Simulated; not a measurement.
# C₄H₉NSi: single points with varied inputs

How do the results and run time of C₄H₉NSi respond when the settings are drawn wide?

Computed with an electronic-structure code, Gaussian basis. Level: the settings change from run to run.

## (1) The relaxed structure

An earlier PBE0-D4 in a triple-zeta def2 set relaxation fixed the geometry.

SMILES `C=CN([SiH3])C=C`, 15 atoms, charge 0, spin multiplicity 1.

Atoms are counted from 1 here; the program's logs count them from 0.

Bond lengths: C1–C2 1.331 Å, C1–H7 1.085 Å, C1–H8 1.081 Å, C2–N3 1.391 Å, C2–H9 1.087 Å, N3–Si4 1.749 Å, N3–C5 1.393 Å, Si4–H10 1.482 Å, Si4–H11 1.483 Å, Si4–H12 1.487 Å, C5–C6 1.332 Å, C5–H13 1.086 Å, C6–H14 1.082 Å, C6–H15 1.081 Å. Angles: C2–C1–H7 122.8°, C2–C1–H8 120.0°, H7–C1–H8 117.2°, C1–C2–N3 125.6°, C1–C2–H9 120.5°, N3–C2–H9 113.8°, C2–N3–Si4 119.9°, C2–N3–C5 119.0°, Si4–N3–C5 121.0°, N3–Si4–H10 108.9°, N3–Si4–H11 105.8°, N3–Si4–H12 112.4°, H10–Si4–H11 111.9°, H10–Si4–H12 108.8°, H11–Si4–H12 109.1°, N3–C5–C6 126.8°, N3–C5–H13 113.4°, C6–C5–H13 119.8° and more.

Geometry (Å):

```
C    -1.6809   -1.3624   -0.3483
C    -0.8480   -0.3820   -0.6915
N     0.2942   -0.0086    0.0086
Si    1.0482   -1.1379    1.1111
C     0.7795    1.2891   -0.1322
C     0.1323    2.3304   -0.6533
H    -1.5864   -1.9154    0.5799
H    -2.4931   -1.6363   -1.0070
H    -1.0020    0.1774   -1.6105
H     1.1744   -2.4524    0.4383
H     2.3720   -0.5577    1.4422
H     0.2679   -1.3148    2.3644
H     1.7965    1.4114    0.2278
H    -0.8983    2.2811   -0.9801
H     0.6436    3.2780   -0.7494
```

## (2) wB97X-V/pcseg-2

Options: coordinates scaled by 1.25, a point charge of 1.00 e beside it.

in.yaml

```yaml
crystal:
  periodic: [false, false, false]
  atoms:
    - {symbol: C, position_ang: [-2.101087, -1.702941, -0.435403]}
    - {symbol: C, position_ang: [-1.059965, -0.477444, -0.864381]}
    - {symbol: N, position_ang: [0.367719, -0.010757, 0.010756]}
    - {symbol: Si, position_ang: [1.310238, -1.422362, 1.388861]}
    - {symbol: C, position_ang: [0.974387, 1.611325, -0.165194]}
    - {symbol: C, position_ang: [0.165407, 2.913033, -0.816583]}
    - {symbol: H, position_ang: [-1.983039, -2.394252, 0.724844]}
    - {symbol: H, position_ang: [-3.116419, -2.045430, -1.258734]}
    - {symbol: H, position_ang: [-1.252507, 0.221772, -2.013166]}
    - {symbol: H, position_ang: [1.468028, -3.065493, 0.547910]}
    - {symbol: H, position_ang: [2.965022, -0.697152, 1.802702]}
    - {symbol: H, position_ang: [0.334825, -1.643452, 2.955440]}
    - {symbol: H, position_ang: [2.245678, 1.764250, 0.284730]}
    - {symbol: H, position_ang: [-1.122853, 2.851429, -1.225081]}
    - {symbol: H, position_ang: [0.804541, 4.097460, -0.936702]}
basis:
  gaussian: {orbitals: pcseg-2, point_charges: [{charge: 1.00, position_ang: [6.857, 0.521, 0.930]}]}
hamiltonian: {xc: {name: wB97X-V}}
output: {forces: true}
```

Run with:

```
$ dft run in.yaml --threads 2 --pin off --events-out ev --progress --plain --max-ram 32768MiB --backend cpu
```

Output, shortened:

```text
Functional definition: wB97X-V
  name "wB97X-V"
  cite "Mardirossian & Head-Gordon, Phys. Chem. Chem. Phys. 16, 9904 (2014) doi:10.1039/C3CP54374A"
  cite "Becke, J. Chem. Phys. 107, 8554 (1997) doi:10.1063/1.475007"
  cite "Vydrov & Van Voorhis, J. Chem. Phys. 133, 244103 (2010) doi:10.1063/1.3521275"
[...]
      + integral(e_c_pw_opposite_spin*poly(b97_u_opposite, cos0, cos1)) + vv10(b, c)
1518 factors; their error is unknown
420 factors; integrals over basis functions are off by at most 1.6e-5 eV
[...]
mean field -13644.92519574 eV, -501.4417520810 hartree, gradient 7.8e-5 eV, S^2 0.000000; 0 other end points of the search recorded, 0 dependent functions left out
[...]
reference -13644.92519221 eV, -501.4417519511 hartree; 27, 27 occupied and 283, 283 virtual orbitals, 1518 factors
Total energy: -13644.92519221 eV, -501.4417519511 hartree
Atom 0 at    -2.101087    -1.702941    -0.435403 Å, force     2.552457     2.868749    -0.782366 eV/Å
Atom 1 at    -1.059965    -0.477444    -0.864381 Å, force    -1.898195    -2.429503     0.836349 eV/Å
Atom 2 at     0.367719    -0.010757     0.010756 Å, force    -0.489835     0.697040    -0.621841 eV/Å
Atom 3 at     1.310238    -1.422362     1.388861 Å, force    -0.891279     0.655438    -0.691214 eV/Å
Atom 4 at     0.974387     1.611325    -0.165194 Å, force    -2.103712     2.372703    -1.405522 eV/Å
Atom 5 at     0.165407     2.913033    -0.816583 Å, force     1.781854    -3.041621     1.594470 eV/Å
Atom 6 at    -1.983039    -2.394252     0.724844 Å, force    -0.263947     2.570704    -4.133662 eV/Å
Atom 7 at    -3.116419    -2.045430    -1.258734 Å, force     3.770932     1.407254     2.828135 eV/Å
Atom 8 at    -1.252507     0.221772    -2.013166 Å, force     0.814977    -2.459369     4.142090 eV/Å
Atom 9 at     1.468028    -3.065493     0.547910 Å, force    -0.245300     3.114501     1.468478 eV/Å
Atom 10 at     2.965022    -0.697152     1.802702 Å, force    -2.829990    -1.200623    -0.800211 eV/Å
Atom 11 at     0.334825    -1.643452     2.955440 Å, force     1.813336     0.491212    -2.885778 eV/Å
Atom 12 at     2.245678     1.764250     0.284730 Å, force    -4.537025    -0.673011    -1.579104 eV/Å
Atom 13 at    -1.122853     2.851429    -1.225081 Å, force     4.688944     0.011982     1.529333 eV/Å
Atom 14 at     0.804541     4.097460    -0.936702 Å, force    -2.124477    -4.373237     0.505483 eV/Å
Dipole moment:    -0.319891    -0.202319     0.013797 e Å
```

Run time: 33 s. Hardware: 2 threads, shared host; peak memory 1.2 GiB.

Largest force 4.932 eV/Å, dipole 1.82 D.

## (3) r2SCAN50/def2-SVPD

Set apart from the defaults: atoms shaken by 0.03 Å, D3(BJ) with three-body dispersion.

in.yaml

```yaml
crystal:
  periodic: [false, false, false]
  atoms:
    - {symbol: C, position_ang: [-1.678697, -1.315037, -0.403873]}
    - {symbol: C, position_ang: [-0.872715, -0.373870, -0.627666]}
    - {symbol: N, position_ang: [0.303271, 0.019284, 0.038756]}
    - {symbol: Si, position_ang: [1.003289, -1.133704, 1.073866]}
    - {symbol: C, position_ang: [0.806068, 1.292279, -0.115563]}
    - {symbol: C, position_ang: [0.141289, 2.374062, -0.626543]}
    - {symbol: H, position_ang: [-1.577863, -1.913232, 0.602825]}
    - {symbol: H, position_ang: [-2.519747, -1.666119, -1.050800]}
    - {symbol: H, position_ang: [-1.015677, 0.169180, -1.623395]}
    - {symbol: H, position_ang: [1.173634, -2.503745, 0.480652]}
    - {symbol: H, position_ang: [2.411081, -0.512647, 1.453021]}
    - {symbol: H, position_ang: [0.319570, -1.354281, 2.385409]}
    - {symbol: H, position_ang: [1.821126, 1.453488, 0.209670]}
    - {symbol: H, position_ang: [-0.898172, 2.269025, -0.941441]}
    - {symbol: H, position_ang: [0.670986, 3.291139, -0.784384]}
basis:
  gaussian: {orbitals: def2-SVPD}
hamiltonian: {xc: {name: r2SCAN50}, dispersion: d3bjatm}
output: {forces: true}
```

Launched as before.

Output, shortened:

```text
Functional definition: r2SCAN50
  name "r2SCAN50"
  cite "Bursch, Neugebauer, Ehlert & Grimme, J. Chem. Phys. 156, 134105 (2022) doi:10.1063/5.0086040"
  cite "Furness, Kaplan, Ning, Perdew & Sun, J. Phys. Chem. Lett. 11, 8208 (2020) doi:10.1021/acs.jpclett.0c02405"
  cite "Furness, Kaplan, Ning, Perdew & Sun, J. Phys. Chem. Lett. 11, 9248 (2020) doi:10.1021/acs.jpclett.0c03077"
  parent r2scan
[...]
1945 factors; integrals over basis functions are off by at most 1.0e-3 eV
[...]
mean field -13648.65200245 eV, -501.5787097013 hartree, gradient 2.3e-5 eV, S^2 0.000000; 0 other end points of the search recorded, 0 dependent functions left out
[...]
reference -13648.65201146 eV, -501.5787100325 hartree; 27, 27 occupied and 169, 169 virtual orbitals, 1945 factors
Total energy: -13648.79082892 eV, -501.5838114800 hartree
[...]
Atom 5 at     0.141289     2.374062    -0.626543 Å, force     0.447813    -2.524042     0.581603 eV/Å
Atom 6 at    -1.577863    -1.913232     0.602825 Å, force    -0.340408     1.088414    -2.095889 eV/Å
Atom 7 at    -2.519747    -1.666119    -1.050800 Å, force     1.112605     0.750359     0.534747 eV/Å
Atom 8 at    -1.015677     0.169180    -1.623395 Å, force     0.359112    -0.486651     1.548509 eV/Å
Atom 9 at     1.173634    -2.503745     0.480652 Å, force    -0.135683     0.553781    -0.103635 eV/Å
Atom 10 at     2.411081    -0.512647     1.453021 Å, force    -1.351758    -0.671224    -0.453656 eV/Å
Atom 11 at     0.319570    -1.354281     2.385409 Å, force    -0.127001     0.154958    -0.295655 eV/Å
Atom 12 at     1.821126     1.453488     0.209670 Å, force     0.212821    -0.320069     0.113060 eV/Å
Atom 13 at    -0.898172     2.269025    -0.941441 Å, force     0.319571     0.286030     0.088329 eV/Å
Atom 14 at     0.670986     3.291139    -0.784384 Å, force     0.083392     0.313182     0.043938 eV/Å
Dipole moment:    -0.048523    -0.087575    -0.081404 e Å
```

It took 15 s on 2 threads, shared host; peak memory 0.7 GiB.

Largest force 7.647 eV/Å, dipole 0.62 D.

## (4) BHLYP/6-31G

Set apart from the defaults: charge +1, multiplicity 2, D3(BJ) with three-body dispersion, relativity set to none.

in.yaml

```yaml
crystal:
  periodic: [false, false, false]
  atoms:
    - {symbol: C, position_ang: [-1.680870, -1.362353, -0.348323]}
    - {symbol: C, position_ang: [-0.847972, -0.381955, -0.691505]}
    - {symbol: N, position_ang: [0.294175, -0.008605, 0.008605]}
    - {symbol: Si, position_ang: [1.048191, -1.137889, 1.111089]}
    - {symbol: C, position_ang: [0.779509, 1.289060, -0.132155]}
    - {symbol: C, position_ang: [0.132326, 2.330426, -0.653266]}
    - {symbol: H, position_ang: [-1.586431, -1.915401, 0.579875]}
    - {symbol: H, position_ang: [-2.493135, -1.636344, -1.006987]}
    - {symbol: H, position_ang: [-1.002006, 0.177417, -1.610533]}
    - {symbol: H, position_ang: [1.174423, -2.452394, 0.438328]}
    - {symbol: H, position_ang: [2.372018, -0.557722, 1.442162]}
    - {symbol: H, position_ang: [0.267860, -1.314761, 2.364352]}
    - {symbol: H, position_ang: [1.796543, 1.411400, 0.227784]}
    - {symbol: H, position_ang: [-0.898282, 2.281143, -0.980065]}
    - {symbol: H, position_ang: [0.643633, 3.277968, -0.749361]}
basis:
  gaussian: {orbitals: 6-31G}
total_charge: 1
magnetization: {spin_polarized: true, initial_magnetization: 1}
hamiltonian: {xc: {name: BHLYP}, dispersion: d3bjatm, pseudopotentials: {relativity: none}}
output: {forces: true}
```

Same command.

Output, shortened:

```text
Functional definition: BHLYP
  name "BHLYP"
  cite "Becke, J. Chem. Phys. 98, 1372 (1993) doi:10.1063/1.464304"
  cite "Becke, Phys. Rev. A 38, 3098 (1988) doi:10.1103/PhysRevA.38.3098"
  cite "Lee, Yang & Parr, Phys. Rev. B 37, 785 (1988) doi:10.1103/PhysRevB.37.785"
[...]
1068 factors; integrals over basis functions are off by at most 2.4e-4 eV
[...]
mean field -13646.76705203 eV, -501.5094390513 hartree, gradient 1.1e-5 eV, S^2 0.830978; 0 other end points of the search recorded, 0 dependent functions left out
[...]
reference -13646.76723072 eV, -501.5094456177 hartree; 27, 26 occupied and 49, 50 virtual orbitals, 1068 factors
Total energy: -13647.27440530 eV, -501.5280839400 hartree
Atom 0 at    -1.680870    -1.362353    -0.348323 Å, force    -0.531413    -1.032458     0.470931 eV/Å
Atom 1 at    -0.847972    -0.381955    -0.691505 Å, force     0.719836     1.151257    -1.097755 eV/Å
[...]
Atom 5 at     0.132326     2.330426    -0.653266 Å, force    -0.978558     1.027226    -0.750684 eV/Å
Atom 6 at    -1.586431    -1.915401     0.579875 Å, force    -0.111837     0.036751    -0.298920 eV/Å
Atom 7 at    -2.493135    -1.636344    -1.006987 Å, force     0.114012     0.124025     0.245672 eV/Å
Atom 8 at    -1.002006     0.177417    -1.610533 Å, force    -0.056314    -0.212639     0.390091 eV/Å
Atom 9 at     1.174423    -2.452394     0.438328 Å, force    -0.097168     0.189805    -0.161164 eV/Å
Atom 10 at     2.372018    -0.557722     1.442162 Å, force    -0.142092     0.091975    -0.152081 eV/Å
Atom 11 at     0.267860    -1.314761     2.364352 Å, force    -0.223147     0.255564    -0.218646 eV/Å
Atom 12 at     1.796543     1.411400     0.227784 Å, force    -0.379249    -0.029551    -0.035149 eV/Å
Atom 13 at    -0.898282     2.281143    -0.980065 Å, force     0.235965     0.136259     0.072342 eV/Å
Atom 14 at     0.643633     3.277968    -0.749361 Å, force    -0.190065    -0.183761     0.064348 eV/Å
Dipole moment:    -0.194693     0.234424    -0.190791 e Å
```

It took 7.5 s on 2 threads, shared host; peak memory 0.28 GiB.

Largest force 3.907 eV/Å, ⟨S²⟩ 0.831.

## (5) PBE0-DH/def2-TZVP

Set apart from the defaults: atoms shaken by 0.08 Å, the search for lower states set to light.

in.yaml

```yaml
crystal:
  periodic: [false, false, false]
  atoms:
    - {symbol: C, position_ang: [-1.708520, -1.346709, -0.385030]}
    - {symbol: C, position_ang: [-0.804804, -0.379558, -0.737334]}
    - {symbol: N, position_ang: [0.251162, -0.063722, 0.031155]}
    - {symbol: Si, position_ang: [1.067137, -1.174524, 1.151487]}
    - {symbol: C, position_ang: [0.876290, 1.284593, -0.121911]}
    - {symbol: C, position_ang: [0.229730, 2.264889, -0.690177]}
    - {symbol: H, position_ang: [-1.706640, -1.910854, 0.513412]}
    - {symbol: H, position_ang: [-2.425804, -1.751507, -1.039206]}
    - {symbol: H, position_ang: [-0.906724, 0.167847, -1.785520]}
    - {symbol: H, position_ang: [1.139907, -2.654189, 0.459980]}
    - {symbol: H, position_ang: [2.433568, -0.716148, 1.495274]}
    - {symbol: H, position_ang: [0.270945, -1.305295, 2.332669]}
    - {symbol: H, position_ang: [1.848808, 1.390651, 0.248788]}
    - {symbol: H, position_ang: [-0.918538, 2.238246, -0.979913]}
    - {symbol: H, position_ang: [0.626545, 3.338423, -0.815450]}
basis:
  gaussian: {orbitals: def2-TZVP}
hamiltonian: {xc: {name: PBE0-DH}}
scf: {lower_state_search: light}
```

Launched as before.

Output, shortened:

```text
Functional definition: PBE0-DH
  name "PBE0-DH"
  cite "Brémond & Adamo, J. Chem. Phys. 135, 024106 (2011) doi:10.1063/1.3604569"
  cite "Perdew, Burke & Ernzerhof, Phys. Rev. Lett. 77, 3865 (1996) doi:10.1103/PhysRevLett.77.3865"
[...]
1661 factors; integrals over basis functions are off by at most 1.0e-3 eV
[...]
mean field -13647.75970780 eV, -501.5459184778 hartree, gradient 2.5e-6 eV, S^2 0.000000; 0 other end points of the search recorded, 0 dependent functions left out
10 core orbitals not correlated: weight in the atoms' cores, before any rotation towards them, 1.000 or more for the frozen orbitals, at most 0.000 for the correlated occupied ones
reference -13647.75973249 eV, -501.5459193853 hartree; 17, 17 occupied and 219, 219 virtual orbitals, 1661 factors
second order -32.62942247 eV of doubles, -0.00000000 eV of singles
Total energy: -13651.83841030 eV, -501.6958080302 hartree
```

It took 26 s on 2 threads, shared host; peak memory 0.75 GiB.

(Part 1 of 2 ends here.)
